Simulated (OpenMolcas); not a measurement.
**Pm²⁺ among point charges: CASSCF levels and susceptibility**

How does a field of 8 point charges split the states of Pm²⁺, and what χT follows?

Method: state-averaged CASSCF, spin-orbit coupling by RASSI with atomic mean-field integrals. Code: OpenMolcas 26.06.

## 1. Starting point

| Property | Result |
| --- | --- |
| Species | Pm²⁺ (promethium, Z = 61, 59 electrons) |
| Basis | ANO-RCC-VDZP [7s6p4d2f1g], 68 functions |
| Scalar Hamiltonian | DKH2, point nucleus |
| Inactive shells | 1s 2s 2p 3s 3p 3d 4s 4p 4d 5s 5p |
| Active space | 5 electrons in 7 orbitals (4f) |
| Some configurations of this space | 4f5 |
| Orbitals | optimised for the highest spin of each parity, averaged over all roots |

Outer shells as boxes (Hund's rule):

4f5
```
4f [↑ ][↑ ][↑ ][↑ ][↑ ][  ][  ]
```

The ion sits among 8 point charges of -2 e arranged as a square antiprism (D4d), 3.08 Å from the ion, with a polar angle of 57.9° against the regular 57.3°.

The work runs as a chain of OpenMolcas steps in one folder; each step below is one input file. Labels, J, g values, rates, χT and fits are worked out afterwards by a script from the matrices that RASSI stores.

## 2. Basis and integrals

Contents of a.inp:

```
&GATEWAY
Coord
1

Pm 0.0 0.0 0.0
Basis=ANO-RCC-VDZP
Group=NoSym
NoMove
AngMom=0.0 0.0 0.0
AMFI
XField
8 Angstrom 0
2.409814 0.998178 1.637937 -2.000000
-0.998178 2.409814 1.637937 -2.000000
-2.409814 -0.998178 1.637937 -2.000000
0.998178 -2.409814 1.637937 -2.000000
2.409814 -0.998178 -1.637937 -2.000000
0.998178 2.409814 -1.637937 -2.000000
-2.409814 0.998178 -1.637937 -2.000000
-0.998178 -2.409814 -1.637937 -2.000000
&SEWARD
```

Command:

```sh
OMP_NUM_THREADS=1 MOLCAS_MEM=2252 MOLCAS_PROJECT=a pymolcas a.inp > a.log
```

The program printed:

```text
Basis set label: PM.ANO-RCC...7S6P4D2F1G.

      Electronic valence basis set:
      ------------------
      Associated Effective Charge  61.000000 au
      Associated Actual Charge     61.000000 au
      Nuclear Model: Point charge

      Shell  nPrim  nBasis  Cartesian Spherical Contaminant
         s      25       7        X
         p      22       6        X
         d      15       4                 X
         f      11       2                 X
         g       4       1                 X
                  Relativistic Douglas-Kroll-Hess integrals:
                    - DKH order of Hamiltonian: 2
                    - DKH order of Properties : 0
                  Atomic mean-field integrals
```

## 3. Reference wave functions, sextets, 21 roots

Contents of a.inp:

```
&RASSCF
FileOrb=start.orb
Symmetry=1
Spin=6
nActEl=5 0 0
Inactive=27
Ras2=7
CIRoot=21 21 1
SDav=21
CIMx=300
Iter=120 100
PrWF=0.3
OrbListing=Nothing
MaxOrb=0
>>> COPY $Project.JobIph JOB001
```

start.orb holds the contracted functions of the basis, ordered by shell, or the orbitals of the step before.

The program printed, cut to the lines that bear on the results:

```text
[...]
      Number of active orbitals                  7
[...]
      Spin quantum number                      2.5
[...]
      Active orbitals                            7
[...]
      Number of CSFs                            21
      Number of root(s) required                21
[...]
      Convergence after 12 iterations
[...]
      Natural orbitals and occupation numbers for root  1
      sym 1:   0.500000   0.500000   1.000000   1.000000   1.000000   0.500000   0.500000
      Natural orbitals and occupation numbers for root  2
      sym 1:   0.500000   0.500000   1.000000   1.000000   1.000000   0.500000   0.500000
      Natural orbitals and occupation numbers for root  3
      sym 1:   1.000000   1.000000   0.500000   0.500000   0.500000   1.000000   0.500000
::    RASSCF root number  1 Total energy: -10017.13211087
::    RASSCF root number  2 Total energy: -10017.13211087
::    RASSCF root number  3 Total energy: -10017.13037802
[...]
::    RASSCF root number 18 Total energy: -10017.10197228
::    RASSCF root number 19 Total energy: -10017.00423696
::    RASSCF root number 20 Total energy: -10017.00140889
::    RASSCF root number 21 Total energy: -10017.00140889
```

## 4. Reference wave functions, quartets, 162 roots

Contents of a.inp:

```
&RASSCF
FileOrb=start.orb
Symmetry=1
Spin=4
nActEl=5 0 0
Inactive=27
Ras2=7
CIRoot=162 162 1
SDav=224
CIMx=300
Iter=120 100
PrWF=0.3
OrbListing=Nothing
MaxOrb=0
CIOnly
>>> COPY $Project.JobIph JOB002
```

Command:

```sh
OMP_NUM_THREADS=1 MOLCAS_MEM=2252 MOLCAS_PROJECT=a pymolcas a.inp > a.log
```

The program printed, cut to the lines that bear on the results:

```text
[...]
      Number of active orbitals                  7
[...]
      Spin quantum number                      1.5
[...]
      Active orbitals                            7
[...]
      Number of CSFs                           224
      Number of root(s) required               162
[...]
      Natural orbitals and occupation numbers for root  1
      sym 1:   0.624531   0.543002   0.828125   1.008431   0.828125   0.543255   0.624531
      Natural orbitals and occupation numbers for root  2
      sym 1:   0.624531   0.543255   0.828125   1.008431   0.828125   0.543002   0.624531
      Natural orbitals and occupation numbers for root  3
      sym 1:   0.584081   0.789776   0.788509   0.677347   0.786428   0.789778   0.584081
::    RASSCF root number  1 Total energy: -10017.04102372
::    RASSCF root number  2 Total energy: -10017.04102372
::    RASSCF root number  3 Total energy: -10017.03994416
[...]
::    RASSCF root number 27 Total energy: -10017.03855794
::    RASSCF root number 28 Total energy: -10017.03837160
::    RASSCF root number 29 Total energy: -10017.03836438
::    RASSCF root number 30 Total energy: -10017.03800272
```

CIOnly: the orbitals of an earlier block are kept, and only the CI is solved.

## 5. Reference wave functions, doublets, 162 roots

Contents of a.inp:

```
&RASSCF
FileOrb=start.orb
Symmetry=1
Spin=2
nActEl=5 0 0
Inactive=27
Ras2=7
CIRoot=162 162 1
SDav=490
CIMx=300
Iter=120 100
PrWF=0.3
OrbListing=Nothing
MaxOrb=0
CIOnly
>>> COPY $Project.JobIph JOB003
```

The program printed, cut to the lines that bear on the results:

```text
[...]
      Number of active orbitals                  7
[...]
      Spin quantum number                      0.5
[...]
      Active orbitals                            7
[...]
      Number of CSFs                           490
      Number of root(s) required               162
[...]
      Natural orbitals and occupation numbers for root  1
      sym 1:   0.615802   0.493260   0.909344   0.789495   0.909344   0.493260   0.789495
      Natural orbitals and occupation numbers for root  2
      sym 1:   0.667489   0.535965   0.978479   0.761341   0.898622   0.447724   0.710380
      Natural orbitals and occupation numbers for root  3
      sym 1:   0.978479   0.535965   0.898622   0.761341   0.710380   0.447724   0.667489
::    RASSCF root number  1 Total energy: -10016.99474481
::    RASSCF root number  2 Total energy: -10016.99469313
::    RASSCF root number  3 Total energy: -10016.99469313
[...]
::    RASSCF root number 27 Total energy: -10016.98792477
::    RASSCF root number 28 Total energy: -10016.98792477
::    RASSCF root number 29 Total energy: -10016.98780689
::    RASSCF root number 30 Total energy: -10016.98780689
```

CIOnly: the orbitals of an earlier block are kept, and only the CI is solved.

## 6. State interaction with spin-orbit coupling

Contents of a.inp:

```
&RASSI
NrOfJobIphs=3 21 108 41
1 2 3 4 5 6 7 8 9 10 11 12 13 14 15 16 17 18 19 20 21
1 2 3 4 5 6 7 8 9 10 11 12 13 14 15 16 17 18 19 20 21 22 23 24 25 26 27
28 29 30 31 32 33 34 35 36 37 38 39 40 41 42 43 44 45 46 47 48 49 50 51
52 53 54 55 56 57 58 59 60 61 62 63 64 65 66 67 68 69 70 71 72 73 74 75
76 77 78 79 80 81 82 83 84 85 86 87 88 89 90 91 92 93 94 95 96 97 98 99
100 101 102 103 104 105 106 107 108
1 2 3 4 5 6 7 8 9 10 11 12 13 14 15 16 17 18 19 20 21 22 23 24 25 26 27
28 29 30 31 32 33 34 35 36 37 38 39 40 41
IphNames
JOB001
JOB002
JOB003
EJob
SpinOrbit
DIPRint=1.0
SOCoupling=1000.0
Subsets=2
Property=9
'ANGMOM' 1 'ANGMOM' 2 'ANGMOM' 3 'MLTPL  1' 1 'MLTPL  1' 2 'MLTPL  1' 3
'AMFI' 1 'AMFI' 2 'AMFI' 3
SOProperty=3
'ANGMOM' 1 'ANGMOM' 2 'ANGMOM' 3
```

The program printed:

```text
SPIN-FREE ENERGIES:
  (Shifted by EMIN (a.u.) =     -10017.1321108716)

 SF State       Relative EMIN(au)   Rel lowest level(eV)    D:o, cm**(-1)      L_eff

     1             0.0000000000        0.0000000000              0.0000         5.0
     2             0.0000000000        0.0000000000              0.0000         5.0
     3             0.0017328543        0.0471533676            380.3176         5.0
     4             0.0017334870        0.0471705846            380.4564         5.0
     5             0.0024545884        0.0667927528            538.7199         5.0
     6             0.0024545884        0.0667927528            538.7199         5.0
     7             0.0027479264        0.0747748878            603.1001         5.0
     8             0.0027479264        0.0747748878            603.1001         5.0
     9             0.0028304773        0.0770212107            621.2180         5.0
    10             0.0028304773        0.0770212107            621.2180         5.0
    11             0.0028348061        0.0771390049            622.1680         5.0
    12             0.0288697232        0.7855851877           6336.1718         3.0
    13             0.0289742483        0.7884294627           6359.1125         3.0
    14             0.0289742483        0.7884294627           6359.1125         3.0
    15             0.0295070741        0.8029283914           6476.0542         3.0
    16             0.0295070741        0.8029283914           6476.0542         3.0
    17             0.0301385921        0.8201128694           6614.6564         3.0
    18             0.0301385921        0.8201128694           6614.6564         3.0
    22             0.0910871559        2.4786077806          19991.3200         6.0
    23             0.0910871559        2.4786077806          19991.3200         6.0
    24             0.0921667142        2.5079840580          20228.2556         6.0
    25             0.0921667142        2.5079840580          20228.2556         6.0
    26             0.0926589615        2.5213787897          20336.2914         5.7
    27             0.0926589615        2.5213787897          20336.2914         5.7
    28             0.0926732526        2.5217676716          20339.4280         6.0
    29             0.0926744057        2.5217990498          20339.6810         5.9
    30             0.0926744057        2.5217990498          20339.6810         5.9
    31             0.0926787433        2.5219170794          20340.6330         6.0
    32             0.0926827106        2.5220250358          20341.5037         5.5
    33             0.0926827106        2.5220250358          20341.5037         5.5
    34             0.0927071656        2.5226904912          20346.8710         6.0
    35             0.0928320574        2.5260889712          20374.2816         9.0
    36             0.0929044950        2.5280600976          20390.1798         8.9
    37             0.0929044950        2.5280600976          20390.1798         8.9
    38             0.0930988897        2.5333498474          20432.8445         8.9
    39             0.0930988897        2.5333498474          20432.8445         8.9
    40             0.0933301748        2.5396434360          20483.6057         5.9
    41             0.0933301748        2.5396434360          20483.6057         5.9
    42             0.0933872392        2.5411962352          20496.1299         3.0
    43             0.0934210810        2.5421171180          20503.5573         7.8
Eigenvalues of complex Hamiltonian:
   -----------------------------------
  (Shifted by EMIN (a.u.) =     -10017.1321108716)

 SO State       Relative EMIN(au)   Rel lowest level(eV)    D:o, cm**(-1)     J-value

     1            -0.0151997133        0.0000000000              0.0000         1.3
     2            -0.0151997133        0.0000000000              0.0000         1.3
     3            -0.0135334033        0.0453426029            365.7128         2.1
     4            -0.0135334033        0.0453426029            365.7128         2.1
     5            -0.0131083974        0.0569076021            458.9908         2.5
     6            -0.0131083974        0.0569076021            458.9908         2.5
     7            -0.0111535016        0.1101030274            888.0408         1.5
     8            -0.0111535016        0.1101030274            888.0408         1.5
     9            -0.0101535112        0.1373141541           1107.5133         2.6
    10            -0.0101535112        0.1373141541           1107.5133         2.6
    11            -0.0096810024        0.1501717721           1211.2170         3.2
    12            -0.0096810024        0.1501717721           1211.2170         3.2
    13            -0.0094210777        0.1572446833           1268.2639         3.5
    14            -0.0094210777        0.1572446833           1268.2639         3.5
    15            -0.0065905289        0.2342678404           1889.4976         1.8
    16            -0.0065905289        0.2342678404           1889.4976         1.8
    17            -0.0058095080        0.2555205017           2060.9118         3.0
    18            -0.0058095080        0.2555205017           2060.9118         3.0
    19            -0.0053517972        0.2679754467           2161.3677         3.8
    20            -0.0053517972        0.2679754467           2161.3677         3.8
    21            -0.0050439679        0.2763519093           2228.9285         4.3
    22            -0.0050439679        0.2763519093           2228.9285         4.3
    23            -0.0048842288        0.2806986316           2263.9871         4.5
    24            -0.0048842288        0.2806986316           2263.9871         4.5
    25            -0.0016154893        0.3696455656           2981.3926         2.0
    26            -0.0016154893        0.3696455656           2981.3926         2.0
    27            -0.0008175037        0.3913598593           3156.5301         3.4
    28            -0.0008175037        0.3913598593           3156.5301         3.4
    29            -0.0003368335        0.4044395621           3262.0251         4.4
    30            -0.0003368335        0.4044395621           3262.0251         4.4
    31            -0.0000230591        0.4129777993           3330.8906         4.9
    32            -0.0000230591        0.4129777993           3330.8906         4.9
    33             0.0001825887        0.4185737604           3376.0251         5.3
    34             0.0001825887        0.4185737604           3376.0251         5.3
    35             0.0002832618        0.4213132131           3398.1202         5.5
    36             0.0002832618        0.4213132131           3398.1202         5.5
    37             0.0036346183        0.5125082702           4133.6580         2.1
    38             0.0036346183        0.5125082702           4133.6580         2.1
    39             0.0045940158        0.5386148070           4344.2214         3.8
    40             0.0045940158        0.5386148070           4344.2214         3.8
    41             0.0051510967        0.5537737509           4466.4865         4.8
Weights of the five most important spin-orbit-free states for each spin-orbit state.

 SO State  Total energy (au)           Spin-free states, spin, and weights
 -------------------------------------------------------------------------------------------------------
    1        -0.015200       1 2.5  0.3581    2 2.5  0.3581    3 2.5  0.0953    4 2.5  0.0953    5 2.5  0.0264
    2        -0.015200       2 2.5  0.3581    1 2.5  0.3581    3 2.5  0.0953    4 2.5  0.0953    5 2.5  0.0264
    3        -0.013533       3 2.5  0.1745    4 2.5  0.1744    6 2.5  0.1498    5 2.5  0.1498    7 2.5  0.0940
    4        -0.013533       3 2.5  0.1745    4 2.5  0.1744    6 2.5  0.1498    5 2.5  0.1498    7 2.5  0.0940
    5        -0.013108      11 2.5  0.2025    9 2.5  0.1848   10 2.5  0.1848    7 2.5  0.1356    8 2.5  0.1356
    6        -0.013108      11 2.5  0.2025    9 2.5  0.1848   10 2.5  0.1848    7 2.5  0.1356    8 2.5  0.1356
    7        -0.011154       1 2.5  0.2988    2 2.5  0.2988    3 2.5  0.1355    4 2.5  0.1354    6 2.5  0.0449
    8        -0.011154       1 2.5  0.2988    2 2.5  0.2988    3 2.5  0.1355    4 2.5  0.1354    6 2.5  0.0449
    9        -0.010154       5 2.5  0.1477    6 2.5  0.1477    7 2.5  0.1221    8 2.5  0.1221    2 2.5  0.0889
   10        -0.010154       5 2.5  0.1477    6 2.5  0.1477    7 2.5  0.1221    8 2.5  0.1221    1 2.5  0.0889
   11        -0.009681      11 2.5  0.2250    3 2.5  0.1668    4 2.5  0.1668   10 2.5  0.1648    9 2.5  0.1648
   12        -0.009681      11 2.5  0.2250    3 2.5  0.1668    4 2.5  0.1668   10 2.5  0.1648    9 2.5  0.1648
```

These steps: 61 s of run time, 1 thread, shared host.

States without spin-orbit coupling:

```csv
state,degeneracy,E (cm-1),free-ion L (%)
sextet,2,0,H (100)
sextet,2,380,H (100)
sextet,2,539,H (100)
sextet,2,603,H (100)
sextet,2,621,H (100)
sextet,1,622,H (100)
sextet,1,6336,F (100)
sextet,2,6359,F (100)
sextet,2,6476,F (100)
sextet,2,6615,F (100)
quartet,2,19991,I (100)
quartet,2,20228,I (99)
quartet,2,20336,I (81)
quartet,3,20340,I (93)
quartet,1,20341,I (99)
quartet,2,20342,I (76)
quartet,1,20347,I (100)
quartet,1,20374,M (100)
quartet,2,20390,M (98)
quartet,2,20433,M (98)
quartet,2,20484,F (54)
quartet,1,20496,F (100)
quartet,2,20504,M (67)
quartet,2,20517,F (90)
```

With spin-orbit coupling:

```json
{"E (cm-1)": "0.0", "Degeneracy": "2", "2S+1": "6", "J": "2.56", "abs mJ (%)": "5/2 (100)", "g": "0.00 0.00 0.75"}
{"E (cm-1)": "365.7", "Degeneracy": "2", "2S+1": "6", "J": "2.51", "abs mJ (%)": "3/2 (100)", "g": "0.00 0.00 0.37"}
{"E (cm-1)": "459.0", "Degeneracy": "2", "2S+1": "6", "J": "2.50", "abs mJ (%)": "1/2 (100)", "g": "0.16 0.93 0.93"}
{"E (cm-1)": "888.0", "Degeneracy": "2", "2S+1": "6", "J": "3.55", "abs mJ (%)": "7/2 (100)", "g": "0.00 0.00 5.09"}
{"E (cm-1)": "1108", "Degeneracy": "2", "2S+1": "6", "J": "3.48", "abs mJ (%)": "5/2 (100)", "g": "0.00 0.00 4.20"}
{"E (cm-1)": "1211", "Degeneracy": "2", "2S+1": "6", "J": "3.49", "abs mJ (%)": "3/2 (100)", "g": "0.00 0.00 2.61"}
{"E (cm-1)": "1268", "Degeneracy": "2", "2S+1": "6", "J": "3.50", "abs mJ (%)": "1/2 (100)", "g": "0.83 3.43 3.43"}
{"E (cm-1)": "1889", "Degeneracy": "2", "2S+1": "6", "J": "4.54", "abs mJ (%)": "9/2 (100)", "g": "0.00 0.00 9.07"}
{"E (cm-1)": "2061", "Degeneracy": "2", "2S+1": "6", "J": "4.48", "abs mJ (%)": "7/2 (100)", "g": "0.00 0.00 7.61"}
{"E (cm-1)": "2161", "Degeneracy": "2", "2S+1": "6", "J": "4.49", "abs mJ (%)": "5/2 (100)", "g": "0.00 0.00 5.58"}
{"E (cm-1)": "2229", "Degeneracy": "2", "2S+1": "6", "J": "4.49", "abs mJ (%)": "3/2 (100)", "g": "0.00 0.00 3.35"}
{"E (cm-1)": "2264", "Degeneracy": "2", "2S+1": "6", "J": "4.50", "abs mJ (%)": "1/2 (100)", "g": "1.12 5.45 5.45"}
{"E (cm-1)": "2981", "Degeneracy": "2", "2S+1": "6", "J": "5.53", "abs mJ (%)": "11/2 (100)", "g": "0.00 0.00 12.82"}
{"E (cm-1)": "3157", "Degeneracy": "2", "2S+1": "6", "J": "5.49", "abs mJ (%)": "9/2 (100)", "g": "0.01 0.01 10.94"}
{"E (cm-1)": "3262", "Degeneracy": "2", "2S+1": "6", "J": "5.49", "abs mJ (%)": "7/2 (100)", "g": "0.01 0.01 8.64"}
{"E (cm-1)": "3331", "Degeneracy": "2", "2S+1": "6", "J": "5.49", "abs mJ (%)": "5/2 (100)", "g": "0.00 0.00 6.20"}
{"E (cm-1)": "3376", "Degeneracy": "2", "2S+1": "6", "J": "5.49", "abs mJ (%)": "3/2 (100)", "g": "0.00 0.00 3.72"}
{"E (cm-1)": "3398", "Degeneracy": "2", "2S+1": "6", "J": "5.50", "abs mJ (%)": "1/2 (100)", "g": "1.24 7.26 7.26"}
{"E (cm-1)": "4134", "Degeneracy": "2", "2S+1": "6", "J": "6.52", "abs mJ (%)": "13/2 (100)", "g": "0.00 0.00 16.42"}
{"E (cm-1)": "4344", "Degeneracy": "2", "2S+1": "6", "J": "6.49", "abs mJ (%)": "11/2 (100)", "g": "0.00 0.00 14.24"}
{"E (cm-1)": "4466", "Degeneracy": "2", "2S+1": "6", "J": "6.49", "abs mJ (%)": "9/2 (100)", "g": "0.01 0.01 11.76"}
{"E (cm-1)": "4541", "Degeneracy": "2", "2S+1": "6", "J": "6.49", "abs mJ (%)": "7/2 (100)", "g": "0.01 0.01 9.16"}
{"E (cm-1)": "4587", "Degeneracy": "2", "2S+1": "6", "J": "6.49", "abs mJ (%)": "5/2 (100)", "g": "0.00 0.00 6.54"}
{"E (cm-1)": "4615", "Degeneracy": "2", "2S+1": "6", "J": "6.49", "abs mJ (%)": "3/2 (100)", "g": "0.00 0.00 3.92"}
```

The table of states holds 24 of 100 computed; the rest, higher up, is left out. Principal g values are given for doublets only; a zero marks a field direction without first-order Zeeman splitting.

Powder χT (cm³ K/mol): 0.02 at 2 K, 0.02 at 5 K, 0.03 at 10 K, 0.04 at 20 K, 0.08 at 50 K, 0.14 at 100 K, 0.20 at 150 K, 0.26 at 200 K, 0.32 at 250 K, 0.39 at 300 K.

Stevens parameters of the J = 5/2 multiplet, 459 cm⁻¹ wide (cm⁻¹): B20 = -2.621e+01, B40 = -2.133e-01.

Orbitals of the lowest block (energies include the constant potential of the surroundings):

```csv
shell,space,energy (hartree),mean occupation,⟨r²⟩ (bohr²)
1s,inactive,-1664.5093,2.000,0.000698
2s,inactive,-273.0284,2.000,0.0115
2p,inactive,-243.8175,6.000,0.00920
3s,inactive,-59.5165,2.000,0.0769
3p,inactive,-50.0896,6.000,0.0769
3d,inactive,-36.9502,10.000,0.0653
4s,inactive,-10.7723,2.000,0.397
4p,inactive,-7.5703,6.000,0.448
4d,inactive,-2.8848,10.000,0.554
4f,RAS2,,5.000,1.19
5s,inactive,0.3825,2.000,2.43
5p,inactive,1.2434,6.000,3.28
```

## 7. What came out

```
                                            quantity                               value
                                              method                              CASSCF
                              spin-free ground state  sextet, 2-fold in its orbital part
first state of the same spin within the active space                  sextet at 380 cm⁻¹
                                        lowest level        2-fold, g = 0.00, 0.00, 0.75
                                          next level                          365.7 cm⁻¹
                                         χT at 300 K                      0.39 cm³ K/mol
                           effective moment at 300 K                             1.76 μB
```

What this shows: The spin-free ground state (sextet) comes to 100 % from free-ion H terms and keeps the highest spin of the shell. The quartets, doublets rest on orbitals optimised for another spin in at least one step, which raises them against the optimised states. Not all states of the active space went into the spin-orbit step. High states of lower spin are left out of the spin-orbit mixing, and CASSCF puts spin-flip levels too high. Point charges carry no covalency, so the field is a model and not that of real ligands.

Time and hardware: the OpenMolcas run behind this took 61 s of wall time on one thread (processor not recorded).
